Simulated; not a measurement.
# The series with 57 electrons, Au²²⁺ to Fl⁵⁷⁺

One table from this session's results is given with a row withheld; the runs are named, their logs left out.

Program: a radial shooting solver on a logarithmic mesh, Libxc functionals. Level of theory: Dirac Kohn-Sham, PBE, spin-unpolarised, spherical densities, finite nucleus; open shells are shared between the two j in proportion to 2j + 1. These are calculated values, not measurements, unless marked.

## The atom as given

| Quantity | Value |
| --- | --- |
| electrons | 57 |
| ions | Au²²⁺, Po²⁷⁺, Ac³²⁺, Pu³⁷⁺, Es⁴²⁺, Rf⁴⁷⁺, Mt⁵²⁺, Fl⁵⁷⁺ |
| configuration | [Kr] 4d10 4f11 |

The outer shells:

[Kr] 4d10 4f11
```
[Kr] core
4d [↑↓][↑↓][↑↓][↑↓][↑↓]
4f [↑↓][↑↓][↑↓][↑↓][↑ ][↑ ][↑ ]
```

The first run:

Settings of this run:

```text
Z 79
configuration [Kr] 4d10 4f11
relativity Dirac
functional pbe,pbe
spin unpolarised
j_filling average
nucleus finite rms 5.4371 fm
c 137.035999084
```

Steps of the session up to this table: Au²²⁺; Po²⁷⁺; Ac³²⁺; Pu³⁷⁺; Es⁴²⁺; Rf⁴⁷⁺; Mt⁵²⁺; Fl⁵⁷⁺.

One table of the session follows, with a row left open; its other results are not shown here.

| ion | E (hartree) | ε(4p3/2) (eV) | ε(4d3/2) (eV) | ε(4d5/2) (eV) | ε(4f5/2) (eV) |
| --- | --- | --- | --- | --- | --- |
| Au²²⁺ | -18844.4335 | -1082.5 | -898.09 | -878.50 | -641.14 |
| Po²⁷⁺ | -21909.0886 | -1430.2 | -1221.0 | -1193.0 | -922.18 |
| Ac³²⁺ | -25269.5285 | -1825.4 | -1590.8 | -1552.0 | -1247.9 |
| Pu³⁷⁺ | -28947.4918 | -2268.1 | -2007.4 | -1954.9 | -1617.7 |
| Es⁴²⁺ | -32973.2513 | -2758.5 | -2471.3 | -2401.6 | -2031.4 |
| Rf⁴⁷⁺ | ? | ? | ? | ? | ? |
| Mt⁵²⁺ | -42215.8615 | -3884.9 | -3542.9 | -3426.3 | -2990.2 |
| Fl⁵⁷⁺ | -47540.0988 | -4522.2 | -4151.8 | -4004.3 | -3535.3 |

**Question.** Estimate the row for Rf⁴⁷⁺.

As computed: E (hartree): -37380.1776; ε(4p3/2) (eV): -3297.2; ε(4d3/2) (eV): -2982.9; ε(4d5/2) (eV): -2892.1; ε(4f5/2) (eV): -2489.0. In the column «E (hartree)» it lies between Mt⁵²⁺ (-42215.8615) and Es⁴²⁺ (-32973.2513).

What this shows: From Au²²⁺ to Fl⁵⁷⁺ the 4f7/2 level deepens by a factor 5.48 and shrinks by a factor 1.93. The order of these tabulated levels, which need not hold every outer shell, does not change along the series. The configuration is held, so it need not be the ground state of every ion.

Run times: 8 timed runs behind this took 0.15 to 0.16 s of wall time each (median 0.16 s), on one thread (processor not recorded).
